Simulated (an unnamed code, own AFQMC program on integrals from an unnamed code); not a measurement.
**The selenium atom (triplet): AFQMC on the coupled-cluster ladder, cc-pVQZ**

How near does AFQMC come to the top of the ladder for the selenium atom (triplet)?

Program: unnamed code, Gaussian basis, and an in-house AFQMC program on its integrals; all values are calculated. Level of theory: cc-pVQZ, frozen cores. These are calculated values, not measurements.

Plan: PBE (unrestricted); CCSD(T) on UHF; r2SCAN (unrestricted); CCSDT(Q) on UHF; PBE0 (unrestricted); B3LYP (unrestricted); wB97M-V (unrestricted); B2PLYP (unrestricted); Phaseless AFQMC, CISD trial on UHF; Phaseless AFQMC, single-determinant trial on UHF; Free-projection AFQMC, CISD trial on UHF.

## Step 1: The atom

A free atom, in its lowest state of this spin that the program finds. No spin-orbit coupling is included. The filled d shell of Se may be among the frozen orbitals whatever the setting's name suggests; the logs give the count.

1 atom, charge 0, spin multiplicity 3.

## Step 2: PBE (unrestricted)

Contents of in.yaml:

```yaml
crystal:
  periodic: [false, false, false]
  atoms:
    - {symbol: Se, position_ang: [0.000000, 0.000000, 0.000000]}
basis:
  gaussian: {orbitals: cc-pVQZ}
magnetization: {spin_polarized: true, initial_magnetization: 2}
hamiltonian: {xc: {name: PBE}}
output: {orbitals: {seedname: orbitals}}
```

Command:

```
> dft run in.yaml --threads 1 --pin off --events-out ev --progress --plain --max-ram 5120MiB --backend cpu
```

Log:

```text
Functional definition: PBE
  name "PBE"
  cite "Perdew, Burke & Ernzerhof, Phys. Rev. Lett. 77, 3865 (1996) doi:10.1103/PhysRevLett.77.3865"
  parent pbe
  parameter kappa = 0.804
  parameter beta = 0.06672455060314922
  exchange = pbe_x(kappa = kappa, mu = beta*pi^2/3)
  correlation = pbe_c(beta = beta)
409 factors; their error is unknown
mean field evaluation 1: about -65339.0649 eV, gradient 7.7e0 eV
mean field evaluation 2: about -65339.2065 eV, gradient 4.1e0 eV
mean field evaluation 4: about -65339.2352 eV, gradient 2.1e-1 eV
mean field evaluation 8: about -65339.2145 eV, gradient 3.1e-4 eV
mean field evaluation 16: about -65339.2178 eV, gradient 1.7e-1 eV
mean field evaluation 32: about -65339.2157 eV, gradient 2.1e-1 eV
mean field -65339.21448636 eV, -2401.1718438633 hartree, gradient 2.4e-6 eV, S^2 2.003164; 3 other end points of the search recorded, 0 dependent functions left out
reference -65339.21451093 eV, -2401.1718447664 hartree; 18, 16 occupied and 50, 52 virtual orbitals, 409 factors
Total energy: -65339.21451093 eV, -2401.1718447664 hartree
```

Run time: 2.9 s. Hardware: 1 thread of AMD EPYC 7R13 (Zen 3), shared host.

From the report: ⟨S²⟩ of the determinant 2.003 (pure triplet: 2.00).

## Step 3: CCSD(T) on UHF

Edit in.yaml of step 2 so:

```diff
@@ -7,3 +7,2 @@
 magnetization: {spin_polarized: true, initial_magnetization: 2}
-hamiltonian: {xc: {name: PBE}}
-output: {orbitals: {seedname: orbitals}}
+correlation: {method: ccsd_t, electrons: outside_noble_gas, hamiltonian_folder: ham}
```

Command:

```
> dft run in.yaml --threads 1 --pin off --events-out ev --progress --plain --max-ram 15360MiB --backend cuda --devices 0, --max-vram 18GiB
```

Log, shortened:

```text
Functional definition: HF
  name "HF"
  cite "Fock, Z. Phys. 61, 126 (1930) doi:10.1007/BF01340294"
  parent pbe
[...]
431 factors; integrals over basis functions are off by at most 1.3e-4 eV
[...]
mean field -65303.92551398 eV, -2399.8749980482 hartree, gradient 2.6e-6 eV, S^2 2.011362; 6 other end points of the search recorded, 0 dependent functions left out
14 core orbitals not correlated: weight in the atoms' cores, before any rotation towards them, 1.000 or more for the frozen orbitals, at most 0.000 for the correlated occupied ones
reference -65303.92551398 eV, -2399.8749980482 hartree; 4, 2 occupied and 50, 52 virtual orbitals, 431 factors
second order -2.98710348 eV of doubles, -0.00000000 eV of singles
cycle   1  -3.35356328 eV  change   -3.7e-1 eV  update   4.1e-2
[...]
cycle   8  -3.46936738 eV  change    3.3e-6 eV  update   4.0e-6
perturbative correction -0.12270552 eV, -0.0045093446 hartree
Total energy: -65307.51758688 eV, -2400.0070042925 hartree
```

It took 3.3 s on 1 × NVIDIA H100 80GB HBM3 with 1 thread of AMD EPYC 7R13 (Zen 3), shared host.

From the report: ⟨S²⟩ of the determinant 2.011 (pure triplet: 2.00); correlation -3.5921 eV; T1 0.009; largest double amplitude 0.05.

This run also writes the integrals to the folder ham.

## Step 4: r2SCAN (unrestricted)

Edit in.yaml of step 3 so:

```diff
@@ -7,2 +7,2 @@
 magnetization: {spin_polarized: true, initial_magnetization: 2}
-correlation: {method: ccsd_t, electrons: outside_noble_gas, hamiltonian_folder: ham}
+hamiltonian: {xc: {name: r2SCAN}}
```

Command:

```
> dft run in.yaml --threads 1 --pin off --events-out ev --progress --plain --max-ram 5120MiB --backend cpu
```

Log:

```text
Functional definition: r2SCAN
  name "r2SCAN"
  cite "Furness, Kaplan, Ning, Perdew & Sun, J. Phys. Chem. Lett. 11, 8208 (2020) doi:10.1021/acs.jpclett.0c02405"
  cite "Furness, Kaplan, Ning, Perdew & Sun, J. Phys. Chem. Lett. 11, 9248 (2020) doi:10.1021/acs.jpclett.0c03077"
  parent r2scan
  parameter k0 = 0.174
  parameter k1 = 0.065
  parameter a1 = 4.9479
  exchange = r2scan_x(k0 = k0, k1 = k1, a1 = a1)
  correlation = r2scan_c
409 factors; their error is unknown
mean field evaluation 1: about -65348.6279 eV, gradient 5.7e0 eV
mean field evaluation 2: about -65348.7696 eV, gradient 2.0e0 eV
mean field evaluation 4: about -65348.7795 eV, gradient 1.6e-1 eV
mean field evaluation 8: about -65348.7576 eV, gradient 7.2e-4 eV
mean field evaluation 16: about -65348.7620 eV, gradient 6.2e-4 eV
mean field -65348.75756849 eV, -2401.5225456633 hartree, gradient 1.6e-5 eV, S^2 2.005611; 1 other end points of the search recorded, 0 dependent functions left out
reference -65348.75757858 eV, -2401.5225460339 hartree; 18, 16 occupied and 50, 52 virtual orbitals, 409 factors
Total energy: -65348.75757858 eV, -2401.5225460339 hartree
```

Run time: 3.9 s. Hardware: 1 thread of AMD EPYC 7R13 (Zen 3), shared host.

From the report: ⟨S²⟩ of the determinant 2.006 (pure triplet: 2.00).

## Step 5: CCSDT(Q) on UHF

Edit in.yaml of step 4 so:

```diff
@@ -7,2 +7,2 @@
 magnetization: {spin_polarized: true, initial_magnetization: 2}
-hamiltonian: {xc: {name: r2SCAN}}
+correlation: {method: ccsdt_q, electrons: outside_noble_gas}
```

Command:

```
> dft run in.yaml --threads 1 --pin off --events-out ev --progress --plain --max-ram 15360MiB --backend cuda --devices 0, --max-vram 18GiB
```

Log, shortened:

```text
Functional definition: HF
  name "HF"
  cite "Fock, Z. Phys. 61, 126 (1930) doi:10.1007/BF01340294"
  parent pbe
[...]
652 factors; integrals over basis functions are off by at most 3.2e-8 eV
[...]
mean field -65303.92551418 eV, -2399.8749980554 hartree, gradient 3.1e-6 eV, S^2 2.011362; 5 other end points of the search recorded, 0 dependent functions left out
14 core orbitals not correlated: weight in the atoms' cores, before any rotation towards them, 1.000 or more for the frozen orbitals, at most 0.000 for the correlated occupied ones
reference -65303.92551418 eV, -2399.8749980554 hartree; 4, 2 occupied and 50, 52 virtual orbitals, 652 factors
second order -2.98711520 eV of doubles, -0.00000000 eV of singles
cycle   1  -3.35356641 eV  change   -3.7e-1 eV  update   5.0e-2
[...]
cycle  12  -3.60959376 eV  change    7.7e-8 eV  update   2.1e-7
perturbative correction -0.00348920 eV, -0.0001282259 hartree
Total energy: -65307.53859714 eV, -2400.0077764055 hartree
```

Wall time 4.1 s (1 × NVIDIA H100 80GB HBM3 with 1 thread of AMD EPYC 7R13 (Zen 3), shared host).

From the report: ⟨S²⟩ of the determinant 2.011 (pure triplet: 2.00); correlation -3.6131 eV; T1 0.009; largest double amplitude 0.05.

## Step 6: PBE0 (unrestricted)

Edit in.yaml of step 5 so:

```diff
@@ -7,2 +7,3 @@
 magnetization: {spin_polarized: true, initial_magnetization: 2}
-correlation: {method: ccsdt_q, electrons: outside_noble_gas}
+hamiltonian: {xc: {name: PBE0}}
+output: {orbitals: {seedname: orbitals}}
```

Command:

```
> dft run in.yaml --threads 1 --pin off --events-out ev --progress --plain --max-ram 5120MiB --backend cpu
```

Log:

```text
Functional definition: PBE0
  name "PBE0"
  cite "Adamo & Barone, J. Chem. Phys. 110, 6158 (1999) doi:10.1063/1.478522"
  cite "Perdew, Burke & Ernzerhof, Phys. Rev. Lett. 77, 3865 (1996) doi:10.1103/PhysRevLett.77.3865"
  parent pbe
  parameter a = 0.25
  parameter kappa = 0.804
  parameter beta = 0.06672455060314922
  exchange = (1 - a)*pbe_x(kappa = kappa, mu = beta*pi^2/3) + a*exact_x
  correlation = pbe_c(beta = beta)
477 factors; their error is unknown
mean field evaluation 1: about -65340.9503 eV, gradient 5.2e0 eV
mean field evaluation 2: about -65341.0580 eV, gradient 1.9e0 eV
mean field evaluation 4: about -65341.0650 eV, gradient 1.7e-1 eV
mean field evaluation 8: about -65341.3992 eV, gradient 1.4e-3 eV
mean field -65341.39918304 eV, -2401.2521299855 hartree, gradient 2.6e-5 eV, S^2 2.004247; 0 other end points of the search recorded, 0 dependent functions left out
reference -65341.39920162 eV, -2401.2521306683 hartree; 18, 16 occupied and 50, 52 virtual orbitals, 477 factors
Total energy: -65341.39920162 eV, -2401.2521306683 hartree
```

Run time: 1.3 s. Hardware: 1 thread of AMD EPYC 7R13 (Zen 3), shared host.

From the report: ⟨S²⟩ of the determinant 2.004 (pure triplet: 2.00).

## Step 7: B3LYP (unrestricted)

Edit in.yaml of step 6 so:

```diff
@@ -7,3 +7,2 @@
 magnetization: {spin_polarized: true, initial_magnetization: 2}
-hamiltonian: {xc: {name: PBE0}}
-output: {orbitals: {seedname: orbitals}}
+hamiltonian: {xc: {name: B3LYP}}
```

Same command.

Log:

```text
Functional definition: B3LYP
  name "B3LYP"
  cite "Stephens, Devlin, Chabalowski & Frisch, J. Phys. Chem. 98, 11623 (1994) doi:10.1021/j100096a001"
  cite "Becke, Phys. Rev. A 38, 3098 (1988) doi:10.1103/PhysRevA.38.3098"
  cite "Lee, Yang & Parr, Phys. Rev. B 37, 785 (1988) doi:10.1103/PhysRevB.37.785"
  cite "Vosko, Wilk & Nusair, Can. J. Phys. 58, 1200 (1980) doi:10.1139/p80-159"
  parameter a0 = 0.2
  parameter ax = 0.72
  parameter ac = 0.81
  exchange = (1 - a0 - ax)*slater_x + ax*b88_x + a0*exact_x
  correlation = (1 - ac)*vwn_rpa_c + ac*lyp_c
464 factors; their error is unknown
mean field evaluation 1: about -65349.7502 eV, gradient 5.9e0 eV
mean field evaluation 2: about -65349.8555 eV, gradient 2.5e0 eV
mean field evaluation 4: about -65349.8657 eV, gradient 1.7e-1 eV
mean field evaluation 8: about -65350.1290 eV, gradient 6.7e-4 eV
mean field -65350.12903245 eV, -2401.5729460341 hartree, gradient 9.5e-6 eV, S^2 2.002998; 0 other end points of the search recorded, 0 dependent functions left out
reference -65350.12917907 eV, -2401.5729514222 hartree; 18, 16 occupied and 50, 52 virtual orbitals, 464 factors
Total energy: -65350.12917907 eV, -2401.5729514222 hartree
```

Wall time 1.3 s (1 thread of AMD EPYC 7R13 (Zen 3), shared host).

From the report: ⟨S²⟩ of the determinant 2.003 (pure triplet: 2.00).

## Step 8: wB97M-V (unrestricted)

Edit in.yaml of step 7 so:

```diff
@@ -7,2 +7,3 @@
 magnetization: {spin_polarized: true, initial_magnetization: 2}
-hamiltonian: {xc: {name: B3LYP}}
+hamiltonian: {xc: {name: wB97M-V}}
+output: {orbitals: {seedname: orbitals}}
```

Launched as before.

Log, shortened:

```text
Functional definition: wB97M-V
  name "wB97M-V"
  cite "Mardirossian & Head-Gordon, J. Chem. Phys. 144, 214110 (2016) doi:10.1063/1.4952647"
  cite "Becke, J. Chem. Phys. 107, 8554 (1997) doi:10.1063/1.475007"
  cite "Vydrov & Van Voorhis, J. Chem. Phys. 133, 244103 (2010) doi:10.1063/1.3521275"
  # Of w^i u^j: cxij and so on, Table III.
[...]
  gx(w, u) = 1 - cx + cx01*u + cx10*w
  gss(w, u) = css00 + css04*u^4 + css10*w + css20*w^2 + css43*w^4*u^3
  gos(w, u) = cos00 + cos10*w + (cos20 + cos21*u)*w^2 + (cos60 + cos61*u)*w^6
[...]
      + integral(e_c_pw_mod_opposite_spin*gos(b97_w_opposite, b97_u_opposite)) + vv10(b, c)
461 factors; their error is unknown
78 factors; integrals over basis functions are off by at most 2.3e-4 eV
[...]
mean field -65345.56452351 eV, -2401.4052034243 hartree, gradient 2.4e-5 eV, S^2 2.003083; 0 other end points of the search recorded, 0 dependent functions left out
reference -65345.56455026 eV, -2401.4052044075 hartree; 18, 16 occupied and 50, 52 virtual orbitals, 461 factors
Total energy: -65345.56455026 eV, -2401.4052044075 hartree
```

Run time: 4.3 s. Hardware: 1 thread of AMD EPYC 7R13 (Zen 3), shared host.

From the report: ⟨S²⟩ of the determinant 2.003 (pure triplet: 2.00).

## Step 9: B2PLYP (unrestricted)

Contents of in.yaml:

```yaml
crystal:
  periodic: [false, false, false]
  atoms:
    - {symbol: Se, position_ang: [0.000000, 0.000000, 0.000000]}
basis:
  gaussian: {orbitals: cc-pVQZ}
magnetization: {spin_polarized: true, initial_magnetization: 2}
hamiltonian: {xc: {name: B2PLYP}}
correlation: {electrons: outside_noble_gas}
```

The command is unchanged.

Log, shortened:

```text
Functional definition: B2PLYP
  name "B2PLYP"
  cite "Grimme, J. Chem. Phys. 124, 034108 (2006) doi:10.1063/1.2148954"
  cite "Becke, Phys. Rev. A 38, 3098 (1988) doi:10.1103/PhysRevA.38.3098"
  cite "Lee, Yang & Parr, Phys. Rev. B 37, 785 (1988) doi:10.1103/PhysRevB.37.785"
[...]
431 factors; integrals over basis functions are off by at most 1.3e-4 eV
[...]
mean field -65337.04694157 eV, -2401.0921880615 hartree, gradient 4.3e-6 eV, S^2 2.005264; 0 other end points of the search recorded, 0 dependent functions left out
14 core orbitals not correlated: weight in the atoms' cores, before any rotation towards them, 1.000 or more for the frozen orbitals, at most 0.000 for the correlated occupied ones
reference -65337.04703424 eV, -2401.0921914671 hartree; 4, 2 occupied and 50, 52 virtual orbitals, 431 factors
second order -3.64103543 eV of doubles, -0.00000000 eV of singles
Total energy: -65338.03011380 eV, -2401.1283189748 hartree
```

Run time: 2.3 s. Hardware: 1 thread of AMD EPYC 7R13 (Zen 3), shared host.

From the report: ⟨S²⟩ of the determinant 2.005 (pure triplet: 2.00).

## Step 10: Phaseless AFQMC, CISD trial on UHF

It reads the integrals that the CCSD(T) run on this determinant wrote.

Command:

```
> afqmc ham --method phaseless --trial cisd --walkers 4000 --populations 20 --least-time 60 --time-step 0.005 --steps-per-block 50 --equilibration-blocks 28 --max-blocks 4000 --target-error 9e-05 --factor-cut 1e-05 --start spin_pure --seed 138 --release-times 0.24,0.5,1,1.5 --release-step 0.02 --release-every 3 --taylor-order 6
```

Log:

```text
orbitals 54  electrons 4 2  factors 392 of 431
reference energy -2399.87499805 Eh
CCSD correlation -0.12749688 Eh in 9 cycles, weight of the determinant in the CISD state 0.9365
energy of the start -2400.002368 Eh
 block  time / (1/Eh)  mean weight  energy / Eh
     1     0.250  1.0000  -2400.002440
     2     0.500  1.0001  -2400.003569
     3     0.750  1.0000  -2400.004656
     4     1.000  1.0001  -2400.005465
     5     1.250  0.9998  -2400.005998
     6     1.500  1.0000  -2400.006346
     7     1.750  1.0001  -2400.006820
     8     2.000  0.9999  -2400.007107
     9     2.250  1.0000  -2400.007347
    10     2.500  1.0000  -2400.007417
    11     2.750  0.9998  -2400.007391
    13     3.250  1.0000  -2400.007578
    15     3.750  1.0000  -2400.007652
    17     4.250  1.0002  -2400.007818
    19     4.750  1.0002  -2400.007558
    21     5.250  0.9999  -2400.007610
    23     5.750  1.0002  -2400.007556
    25     6.250  0.9999  -2400.007515
    27     6.750  0.9999  -2400.007639
    29     7.250  1.0001  -2400.007933
    31     7.750  0.9998  -2400.007842
    33     8.250  0.9999  -2400.007728
    35     8.750  1.0001  -2400.007679
    37     9.250  1.0002  -2400.007729
    39     9.750  1.0000  -2400.007645
    41    10.250  1.0000  -2400.007497
    43    10.750  1.0002  -2400.007488
    45    11.250  1.0000  -2400.007497
    47    11.750  0.9998  -2400.007637
    49    12.250  0.9996  -2400.007439
    51    12.750  0.9999  -2400.007663
    53    13.250  1.0000  -2400.007429
    55    13.750  0.9998  -2400.007733
    57    14.250  1.0002  -2400.007549
    59    14.750  0.9999  -2400.007716
    61    15.250  1.0002  -2400.007394
    63    15.750  1.0000  -2400.007301
    65    16.250  0.9999  -2400.007464
    67    16.750  1.0002  -2400.007187
    69    17.250  0.9999  -2400.007467
    71    17.750  0.9999  -2400.007481
    73    18.250  1.0000  -2400.007356
    75    18.750  0.9998  -2400.007536
    77    19.250  1.0002  -2400.007704
    79    19.750  1.0002  -2400.007616
    81    20.250  1.0000  -2400.007669
    83    20.750  1.0002  -2400.007459
    85    21.250  1.0000  -2400.007431
    87    21.750  1.0001  -2400.007561
error from the spread of 20 populations
released: time / (1/Eh)  energy / Eh  error  mean overlap
  0.24  -2400.007602  0.000042  0.9978
  0.50  -2400.007638  0.000027  0.9968
  1.00  -2400.007848  0.000123  0.9942
  1.50  -2400.007762  0.000021  0.9924
energy -2400.007557 +/- 0.000052 Eh
```

Energy -65307.5326 ± 0.0014 eV. Caveats: constraint bias not in the error.

## Step 11: Phaseless AFQMC, single-determinant trial on UHF

It reads the integrals that the CCSD(T) run on this determinant wrote.

Command:

```
> afqmc ham --method phaseless --trial hf --walkers 4000 --populations 20 --least-time 40 --time-step 0.005 --steps-per-block 20 --equilibration-blocks 112 --max-blocks 4000 --target-error 0.00045 --factor-cut 1e-05 --start spin_pure --seed 8892 --taylor-order 6
```

Log:

```text
orbitals 54  electrons 4 2  factors 392 of 431
reference energy -2399.87499805 Eh
CCSD correlation -0.12749688 Eh in 9 cycles, weight of the determinant in the CISD state 0.9365
energy of the start -2399.875105 Eh
 block  time / (1/Eh)  mean weight  energy / Eh
     1     0.100  1.0005  -2399.902924
     2     0.200  1.0006  -2399.922942
     3     0.300  1.0006  -2399.937686
     4     0.400  1.0009  -2399.950189
     5     0.500  1.0009  -2399.959824
     6     0.600  1.0005  -2399.967051
     7     0.700  1.0006  -2399.972923
     8     0.800  1.0005  -2399.977979
     9     0.900  1.0003  -2399.982460
    10     1.000  1.0005  -2399.987503
    11     1.100  1.0004  -2399.990011
    16     1.600  1.0001  -2399.998530
    21     2.100  0.9998  -2400.005984
    26     2.600  0.9998  -2400.006790
    31     3.100  1.0000  -2400.006305
    36     3.600  1.0002  -2400.006787
    41     4.100  1.0000  -2400.006408
    46     4.600  1.0001  -2400.005949
    51     5.100  0.9998  -2400.004279
    56     5.600  0.9999  -2400.004841
    61     6.100  0.9998  -2400.007697
    66     6.600  1.0002  -2400.007518
    71     7.100  0.9998  -2400.006608
    76     7.600  0.9999  -2400.005931
    81     8.100  0.9998  -2400.006280
    86     8.600  1.0000  -2400.004029
    91     9.100  1.0002  -2400.006361
    96     9.600  1.0002  -2400.007900
   101    10.100  1.0001  -2400.008901
   106    10.600  1.0001  -2400.006889
   111    11.100  1.0000  -2400.006364
   116    11.600  1.0000  -2400.006307
   121    12.100  1.0002  -2400.008526
   126    12.600  1.0003  -2400.007422
   131    13.100  0.9997  -2400.006617
   136    13.600  0.9999  -2400.006132
   141    14.100  0.9999  -2400.003557
   146    14.600  1.0000  -2400.003375
   151    15.100  1.0002  -2400.006354
   156    15.600  0.9998  -2400.006261
   161    16.100  1.0001  -2400.003064
   166    16.600  1.0003  -2400.003831
   171    17.100  1.0000  -2400.005732
   176    17.600  0.9999  -2400.006462
   181    18.100  1.0002  -2400.008573
   186    18.600  1.0001  -2400.002366
   191    19.100  0.9999  -2400.005899
   196    19.600  1.0000  -2400.004502
   201    20.100  0.9996  -2400.006061
   206    20.600  1.0000  -2400.005575
   211    21.100  0.9999  -2400.007803
error from the spread of 20 populations
energy -2400.005676 +/- 0.000416 Eh
```

Energy -65307.4814 ± 0.0113 eV. Caveats: constraint bias not in the error.

## Step 12: Free-projection AFQMC, CISD trial on UHF

It reads the integrals that the CCSD(T) run on this determinant wrote.

Command:

```
> afqmc ham --method free --trial cisd --walkers 4000 --time-step 0.03 --max-blocks 4000 --target-error 0.00018 --factor-cut 1e-05 --seed 5250 --times 0,0.3,0.6,1.2,1.8,2.4,3.6,4.8,6 --taylor-order 8
```

Log:

```text
orbitals 54  electrons 4 2  factors 392 of 431
reference energy -2399.87499805 Eh
CCSD correlation -0.12749688 Eh in 9 cycles, weight of the determinant in the CISD state 0.9365
repeat  energy at the last time / Eh  error
    10  -2400.007786  0.000098
    20  -2400.007841  0.000064
    30  -2400.007791  0.000063
time / (1/Eh)  energy / Eh  error  mean overlap
  0.00  -2400.002498  0.000005  1.0678
  0.30  -2400.005670  0.000015  1.0681
  0.60  -2400.006761  0.000017  1.0680
  1.20  -2400.007490  0.000019  1.0662
  1.80  -2400.007704  0.000023  1.0638
  2.40  -2400.007753  0.000027  1.0650
  3.60  -2400.007792  0.000031  1.0669
  4.80  -2400.007762  0.000050  1.0721
  6.00  -2400.007794  0.000061  1.0726
energy -2400.007794 +/- 0.000061 Eh
```

Energy -65307.5391 ± 0.0017 eV. Caveats: remainder of the start not in the error.

## Step 13: All levels side by side

On the UHF determinant, counted from CCSDT(Q) (a yardstick, not exact):

| level | energy (eV) | from CCSDT(Q) (kJ/mol) | statistical error (kJ/mol) |
| --- | --- | --- | --- |
| HF | -65303.9255 | +348.6 |  |
| MP2 | -65306.9126 | +60.4 |  |
| CCSD | -65307.3949 | +13.9 |  |
| CCSD(T) | -65307.5176 | +2.0 |  |
| CCSDT(Q) | -65307.5386 | 0.0 |  |
| Phaseless AFQMC, CISD trial, step 0.005, 4000 walkers | -65307.5326 | +0.6 | 0.1 |
| Phaseless AFQMC, single-determinant trial, step 0.005, 4000 walkers | -65307.4814 | +5.5 | 1.1 |
| Free-projection AFQMC, CISD trial, step 0.03, 4000 walkers | -65307.5391 | 0.0 | 0.2 |

The functionals' totals stand on their own zeros and serve differences with other points: PBE -65339.215 eV; r2SCAN -65348.758 eV; PBE0 -65341.399 eV; B3LYP -65350.129 eV; wB97M-V -65345.565 eV; B2PLYP -65338.030 eV.

## Step 14: Outcome

| quantity | value |
| --- | --- |
| CCSD(T) on UHF from CCSDT(Q) | +2.0 kJ/mol |
| Phaseless AFQMC, CISD trial on UHF from CCSDT(Q) | +0.6 ± 0.1 kJ/mol |
| Phaseless AFQMC, single-determinant trial on UHF from CCSDT(Q) | +5.5 ± 1.1 kJ/mol |
| Free-projection AFQMC, CISD trial on UHF from CCSDT(Q) | 0.0 ± 0.2 kJ/mol |

In words: On UHF the phaseless walk with the CISD trial lies +0.6 kJ/mol from CCSDT(Q), 4 times its error bar. A single-determinant trial moves the result by +4.9 kJ/mol. Free projection has no constraint; at the last time it gives 0.0 ± 0.2 kJ/mol, and from a start that isn't spin pure other spins can mix in. Error bars are statistical and leave out the constraint, the time step and what remains of the start.
